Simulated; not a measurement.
# CH5ClOSSi: single points with varied inputs, part 2 of 2

Gaussian basis; the settings change from run to run. Earlier steps stand in the parts before.

### 6 BHLYP/def2-TZVP

Set apart from the defaults: charge +1, multiplicity 2, finite nuclei, a point charge of -1.00 e beside it.

in.yaml

```yaml
crystal:
  periodic: [false, false, false]
  atoms:
    - {symbol: O, position_ang: [0.505737, 0.714493, 1.626270]}
    - {symbol: C, position_ang: [0.634727, -0.380332, 0.811128]}
    - {symbol: Cl, position_ang: [2.158972, -0.293971, -0.213299]}
    - {symbol: Si, position_ang: [-0.789516, -0.565941, -0.436531]}
    - {symbol: S, position_ang: [-1.031669, 1.370421, -1.304315]}
    - {symbol: H, position_ang: [0.177135, 1.454358, 1.094287]}
    - {symbol: H, position_ang: [0.792652, -1.253543, 1.443730]}
    - {symbol: H, position_ang: [-0.491433, -1.624725, -1.426924]}
    - {symbol: H, position_ang: [-2.065007, -0.829443, 0.274948]}
    - {symbol: H, position_ang: [0.191603, 1.357585, -1.866291]}
basis:
  gaussian: {orbitals: def2-TZVP, nuclear_model: gaussian, point_charges: [{charge: -1.00, position_ang: [5.746, -0.380, 0.673]}]}
total_charge: 1
magnetization: {spin_polarized: true, initial_magnetization: 1}
hamiltonian: {xc: {name: BHLYP}}
output: {forces: true}
```

The run is started by

```
$ dft run in.yaml --threads 4 --pin off --events-out ev --progress --plain --max-ram 10444MiB
```

The program printed (excerpt; [...] marks lines left out):

```text
Functional definition: BHLYP
  name "BHLYP"
  cite "Becke, J. Chem. Phys. 98, 1372 (1993) doi:10.1063/1.464304"
  cite "Becke, Phys. Rev. A 38, 3098 (1988) doi:10.1103/PhysRevA.38.3098"
  cite "Lee, Yang & Parr, Phys. Rev. B 37, 785 (1988) doi:10.1103/PhysRevB.37.785"
[...]
1479 factors; their error is unknown
[...]
mean field -34394.92914834 eV, -1263.9903324813 hartree, gradient 2.8e-5 eV, S^2 0.761213; 6 other end points of the search recorded, 0 dependent functions left out
[...]
reference -34394.92933320 eV, -1263.9903392748 hartree; 33, 32 occupied and 170, 171 virtual orbitals, 1479 factors
Total energy: -34394.92933320 eV, -1263.9903392748 hartree
Atom 0 at     0.505737     0.714493     1.626270 Å, force    -0.704188    -1.119591    -1.577238 eV/Å
Atom 1 at     0.634727    -0.380332     0.811128 Å, force     2.886815     1.581531     2.345769 eV/Å
Atom 2 at     2.158972    -0.293971    -0.213299 Å, force    -0.539891    -0.240051     0.513507 eV/Å
Atom 3 at    -0.789516    -0.565941    -0.436531 Å, force    -1.815499    -0.104818    -1.924951 eV/Å
Atom 4 at    -1.031669     1.370421    -1.304315 Å, force     0.443324    -0.398022     0.159899 eV/Å
Atom 5 at     0.177135     1.454358     1.094287 Å, force     0.347212     0.047195     0.417624 eV/Å
Atom 6 at     0.792652    -1.253543     1.443730 Å, force    -0.292723    -0.152216    -0.326834 eV/Å
Atom 7 at    -0.491433    -1.624725    -1.426924 Å, force     0.158009     0.238463     0.405502 eV/Å
Atom 8 at    -2.065007    -0.829443     0.274948 Å, force     0.563062     0.016937     0.184538 eV/Å
Atom 9 at     0.191603     1.357585    -1.866291 Å, force    -0.303000     0.123637    -0.040550 eV/Å
Dipole moment:     0.658749    -0.422628     0.092820 e Å
```

Run time: 15 s. Hardware: 4 threads of Intel Xeon Platinum 8488C, shared host; peak memory 1.1 GiB.

Largest force 4.042 eV/Å, ⟨S²⟩ 0.761.

### 7 PBE-QIDH/def2-TZVPD

Set apart from the defaults: charge +1, multiplicity 2.

in.yaml: that of step 6 with these lines changed.

```diff
@@ -14,6 +14,5 @@
 basis:
-  gaussian: {orbitals: def2-TZVP, nuclear_model: gaussian, point_charges: [{charge: -1.00, position_ang: [5.746, -0.380, 0.673]}]}
+  gaussian: {orbitals: def2-TZVPD}
 total_charge: 1
 magnetization: {spin_polarized: true, initial_magnetization: 1}
-hamiltonian: {xc: {name: BHLYP}}
-output: {forces: true}
+hamiltonian: {xc: {name: PBE-QIDH}}
```

Launched as before.

The program printed (excerpt; [...] marks lines left out):

```text
Functional definition: PBE-QIDH
  name "PBE-QIDH"
  cite "Brémond, Sancho-García, Pérez-Jiménez & Adamo, J. Chem. Phys. 141, 031101 (2014) doi:10.1063/1.4890314"
  cite "Perdew, Burke & Ernzerhof, Phys. Rev. Lett. 77, 3865 (1996) doi:10.1103/PhysRevLett.77.3865"
[...]
1681 factors; integrals over basis functions are off by at most 7.4e-4 eV
[...]
mean field -34363.00148025 eV, -1262.8170123202 hartree, gradient 6.2e-6 eV, S^2 0.762040; 2 other end points of the search recorded, 0 dependent functions left out
17 core orbitals not correlated: weight in the atoms' cores, before any rotation towards them, 1.000 or more for the frozen orbitals, at most 0.000 for the correlated occupied ones
reference -34363.00150022 eV, -1262.8170130540 hartree; 16, 15 occupied and 224, 225 virtual orbitals, 1681 factors
second order -26.32674394 eV of doubles, -0.00000000 eV of singles
Total energy: -34371.77708153 eV, -1263.1395097190 hartree
```

Wall time 12 s (4 threads of Intel Xeon Platinum 8488C, shared host); peak memory 1.1 GiB.

⟨S²⟩ 0.762.

### 8 RPBE/def2-mTZVP

Options: multiplicity 3, atoms shaken by 0.03 Å.

in.yaml

```yaml
crystal:
  periodic: [false, false, false]
  atoms:
    - {symbol: O, position_ang: [0.519203, 0.707957, 1.649848]}
    - {symbol: C, position_ang: [0.570094, -0.427833, 0.787764]}
    - {symbol: Cl, position_ang: [2.088566, -0.272102, -0.234022]}
    - {symbol: Si, position_ang: [-0.827393, -0.562230, -0.431116]}
    - {symbol: S, position_ang: [-1.042489, 1.379657, -1.338634]}
    - {symbol: H, position_ang: [0.230727, 1.424065, 1.049436]}
    - {symbol: H, position_ang: [0.751507, -1.289976, 1.466386]}
    - {symbol: H, position_ang: [-0.507112, -1.639229, -1.389100]}
    - {symbol: H, position_ang: [-2.028123, -0.771221, 0.249214]}
    - {symbol: H, position_ang: [0.226563, 1.354515, -1.869172]}
basis:
  gaussian: {orbitals: def2-mTZVP}
magnetization: {spin_polarized: true, initial_magnetization: 2}
hamiltonian: {xc: {name: RPBE}}
output: {forces: true}
```

Launched as before.

The program printed (excerpt; [...] marks lines left out):

```text
Functional definition: RPBE
  name "RPBE"
  cite "Hammer, Hansen & Nørskov, Phys. Rev. B 59, 7413 (1999) doi:10.1103/PhysRevB.59.7413"
  cite "Perdew, Burke & Ernzerhof, Phys. Rev. Lett. 77, 3865 (1996) doi:10.1103/PhysRevLett.77.3865"
[...]
1225 factors; their error is unknown
[...]
mean field -34394.57220817 eV, -1263.9772151719 hartree, gradient 6.4e-6 eV, S^2 2.002394; 10 other end points of the search recorded, 0 dependent functions left out
[...]
reference -34394.57225045 eV, -1263.9772167255 hartree; 34, 32 occupied and 90, 92 virtual orbitals, 1225 factors
Total energy: -34394.57225045 eV, -1263.9772167255 hartree
Atom 0 at     0.519203     0.707957     1.649848 Å, force    -1.149340    -0.348256    -0.103866 eV/Å
Atom 1 at     0.570094    -0.427833     0.787764 Å, force    -0.288168     0.239298     3.739373 eV/Å
Atom 2 at     2.088566    -0.272102    -0.234022 Å, force     3.434521    -0.050815    -2.302935 eV/Å
Atom 3 at    -0.827393    -0.562230    -0.431116 Å, force    -0.236237    -2.127384    -0.712039 eV/Å
Atom 4 at    -1.042489     1.379657    -1.338634 Å, force     0.092631     1.966614    -0.853439 eV/Å
Atom 5 at     0.230727     1.424065     1.049436 Å, force     0.264499     0.576202     0.252637 eV/Å
Atom 6 at     0.751507    -1.289976     1.466386 Å, force    -0.177014     0.066419    -0.739265 eV/Å
Atom 7 at    -0.507112    -1.639229    -1.389100 Å, force     0.240784    -0.365975    -0.049760 eV/Å
Atom 8 at    -2.028123    -0.771221     0.249214 Å, force    -1.968397    -0.060892     0.801286 eV/Å
Atom 9 at     0.226563     1.354515    -1.869172 Å, force    -0.213278     0.104788    -0.031990 eV/Å
Dipole moment:    -0.064727     0.156293    -0.042913 e Å
```

Run time: 6.5 s. Hardware: 4 threads of Intel Xeon Platinum 8488C, shared host.

Largest force 4.135 eV/Å, dipole 0.84 D, ⟨S²⟩ 2.002.

### 9 B3LYP5/pcseg-2

This run has a grid of angular degree 47, relativity set to none.

in.yaml

```yaml
crystal:
  periodic: [false, false, false]
  atoms:
    - {symbol: O, position_ang: [0.505737, 0.714493, 1.626270]}
    - {symbol: C, position_ang: [0.634727, -0.380332, 0.811128]}
    - {symbol: Cl, position_ang: [2.158972, -0.293971, -0.213299]}
    - {symbol: Si, position_ang: [-0.789516, -0.565941, -0.436531]}
    - {symbol: S, position_ang: [-1.031669, 1.370421, -1.304315]}
    - {symbol: H, position_ang: [0.177135, 1.454358, 1.094287]}
    - {symbol: H, position_ang: [0.792652, -1.253543, 1.443730]}
    - {symbol: H, position_ang: [-0.491433, -1.624725, -1.426924]}
    - {symbol: H, position_ang: [-2.065007, -0.829443, 0.274948]}
    - {symbol: H, position_ang: [0.191603, 1.357585, -1.866291]}
basis:
  gaussian: {orbitals: pcseg-2, final_grid: {core_spheres: 20, valence_spheres: 16, degree: 47}}
hamiltonian: {xc: {name: B3LYP5}, pseudopotentials: {relativity: none}}
```

The command is unchanged.

The program printed (excerpt; [...] marks lines left out):

```text
Functional definition: B3LYP5
  name "B3LYP5"
  cite "Stephens, Devlin, Chabalowski & Frisch, J. Phys. Chem. 98, 11623 (1994) doi:10.1021/j100096a001"
  cite "Becke, Phys. Rev. A 38, 3098 (1988) doi:10.1103/PhysRevA.38.3098"
  cite "Lee, Yang & Parr, Phys. Rev. B 37, 785 (1988) doi:10.1103/PhysRevB.37.785"
  cite "Vosko, Wilk & Nusair, Can. J. Phys. 58, 1200 (1980) doi:10.1139/p80-159"
[...]
1397 factors; their error is unknown
[...]
mean field -34399.56832430 eV, -1264.1608190530 hartree, gradient 8.1e-5 eV, S^2 0.000000; 0 other end points of the search recorded, 0 dependent functions left out
reference -34399.56861088 eV, -1264.1608295849 hartree; 33, 33 occupied and 199, 199 virtual orbitals, 1397 factors
Total energy: -34399.56861088 eV, -1264.1608295849 hartree
```

It took 2.7 s on 4 threads of Intel Xeon Platinum 8488C, shared host; peak memory 0.54 GiB.

### 10 PBE0/x2c-TZVPPall

This run has charge -1, multiplicity 2, coordinates scaled by 1.12, D3(BJ) with three-body dispersion.

in.yaml

```yaml
crystal:
  periodic: [false, false, false]
  atoms:
    - {symbol: O, position_ang: [0.566425, 0.800232, 1.821422]}
    - {symbol: C, position_ang: [0.710894, -0.425972, 0.908463]}
    - {symbol: Cl, position_ang: [2.418048, -0.329248, -0.238895]}
    - {symbol: Si, position_ang: [-0.884258, -0.633854, -0.488915]}
    - {symbol: S, position_ang: [-1.155469, 1.534872, -1.460833]}
    - {symbol: H, position_ang: [0.198391, 1.628881, 1.225601]}
    - {symbol: H, position_ang: [0.887770, -1.403968, 1.616978]}
    - {symbol: H, position_ang: [-0.550404, -1.819692, -1.598155]}
    - {symbol: H, position_ang: [-2.312808, -0.928976, 0.307942]}
    - {symbol: H, position_ang: [0.214596, 1.520495, -2.090246]}
basis:
  gaussian: {orbitals: x2c-TZVPPall}
total_charge: -1
magnetization: {spin_polarized: true, initial_magnetization: 1}
hamiltonian: {xc: {name: PBE0}, dispersion: d3bjatm}
```

Launched as before.

The program printed (excerpt; [...] marks lines left out):

```text
Functional definition: PBE0
  name "PBE0"
  cite "Adamo & Barone, J. Chem. Phys. 110, 6158 (1999) doi:10.1063/1.478522"
  cite "Perdew, Burke & Ernzerhof, Phys. Rev. Lett. 77, 3865 (1996) doi:10.1103/PhysRevLett.77.3865"
  parent pbe
[...]
1539 factors; their error is unknown
[...]
mean field -34473.49107648 eV, -1266.8774300893 hartree, gradient 8.4e-6 eV, S^2 0.755329; 5 other end points of the search recorded, 0 dependent functions left out
reference -34473.49110859 eV, -1266.8774312692 hartree; 34, 33 occupied and 224, 225 virtual orbitals, 1539 factors
Total energy: -34473.73698198 eV, -1266.8864669496 hartree
Relativity: scalar
```

It took 13 s on 4 threads of Intel Xeon Platinum 8488C, shared host; peak memory 1.1 GiB.

⟨S²⟩ 0.755.

### 11 All runs side by side

| level | charge | multiplicity | geometry | functions | energy (eV) | time |
| --- | --- | --- | --- | --- | --- | --- |
| RPA/x2c-TZVPPall | -1 | 2 | relaxed | 258 | -34454.373 | 38 s |
| revPBE0/6-31++G** | 0 | 1 | shaken | 137 | -34393.838 | 1.3 s |
| HSE06/STO-3G | 0 | 1 | relaxed | 42 | -34064.318 | 1.4 s |
| PBE0/STO-3G | 0 | 1 | relaxed | 42 | -33999.259 | 0.25 s |
| BHLYP/def2-TZVP | 1 | 2 | relaxed, point charge | 203 | -34394.929 | 15 s |
| PBE-QIDH/def2-TZVPD | 1 | 2 | relaxed | 257 | -34371.777 | 12 s |
| RPBE/def2-mTZVP | 0 | 3 | shaken | 124 | -34394.572 | 6.5 s |
| B3LYP5/pcseg-2 | 0 | 1 | relaxed | 232 | -34399.569 | 2.7 s |
| PBE0/x2c-TZVPPall | -1 | 2 | scaled | 258 | -34473.737 | 13 s |

### 12 What came out

What follows sums up all 2 parts.

| quantity | value |
| --- | --- |
| runs | 9 |
| quickest | PBE0/STO-3G, 0.25 s |
| slowest | RPA/x2c-TZVPPall, 38 s |
| spread of total energies, same state and geometry | 400.3 eV |
| dipole, same state and geometry | 2.24 to 2.25 D |

In words: RPA/x2c-TZVPPall took 152 times as long as PBE0/STO-3G. The jobs differ in tasks and options as well as level. The totals spread over 400 eV; they can't be compared across methods or bases. Some of these runs are scalar-relativistic and others not, which shifts the totals of all-electron atoms past neon by several eV an atom and more; core potentials, where a basis has them, take the core out of the total altogether. At the PBE0-D4/def2-TZVP geometry and in the same state, the sound runs without point charges leave forces up to 3.95 eV/Å (HSE06/STO-3G).
